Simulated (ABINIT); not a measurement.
Crystal: HfMoC2.

```
CELL_PARAMETERS angstrom
3.19142 0.00000 0.00000
0.00000 3.19142 0.00000
0.00000 0.00000 4.48516
ATOMIC_POSITIONS crystal
Hf 0.00000 0.00000 0.00000
Mo 0.50000 0.50000 0.50000
C 0.50000 0.50000 0.00000
C 0.00000 0.00000 0.50000
```

The cell comes from a database or a generator and needn't be the stable form of this composition.

- Program: ABINIT 10.8.3 (patched build)
- Task: relaxation of cell and atoms
- Functional: r2SCAN
- Potentials or basis: JTH PAW PBE v2.0
- Cutoff: 626 eV
- k mesh: 5 × 5 × 4
- Occupations: fermi-dirac, width 0.05 eV
- Spin: no spin polarisation

At the start: pressure -0.5 GPa; volume 11.42 Å³/atom.

Question: Where does the relaxation end?

Answer: Over 4 steps the energy falls by 3.1 meV/atom and the volume is 11.40 Å³/atom (-0.2 %); space group P4/mmm (No. 123, to 0.05 Å).

Step by step:
```tsv
step	energy change (eV)	largest force (eV/Å)	pressure (GPa)	volume (Å³)
1	0.0000	0.0000	-0.48	45.68
2	-0.0049	0.0000	-0.08	45.61
3	-0.0119	0.0000	0.14	45.59
4	-0.0122	0.0000	0.03	45.61
```

Final structure:
```cif
data_structure
_symmetry_space_group_name_H-M 'P 1'
_symmetry_Int_Tables_number 1
_cell_length_a 3.1747
_cell_length_b 3.1747
_cell_length_c 4.5254
_cell_angle_alpha 90.000
_cell_angle_beta 90.000
_cell_angle_gamma 90.000
_cell_volume 45.61
loop_
_atom_site_label
_atom_site_type_symbol
_atom_site_fract_x
_atom_site_fract_y
_atom_site_fract_z
_atom_site_occupancy
Hf1 Hf 0.00000 0.00000 0.00000 1
Mo1 Mo 0.50000 0.50000 0.50000 1
C1 C 0.50000 0.50000 0.00000 1
C2 C 0.00000 0.00000 0.50000 1
```

Caveat: the k mesh is coarse (spacing up to 0.39 Å⁻¹), so the values aren't converged; the PAW data sets were made with another functional, which shifts forces and pressure a little.

Timing: the r2SCAN cell relaxation behind this (4 atoms in its input) needed 2.7 min on 4 MPI ranks of Intel Xeon Platinum 8488C (Sapphire Rapids). Command: `mpirun --bind-to none -np 4 abinit run.abi > log 2>&1`. The host was shared, so the time is rough.
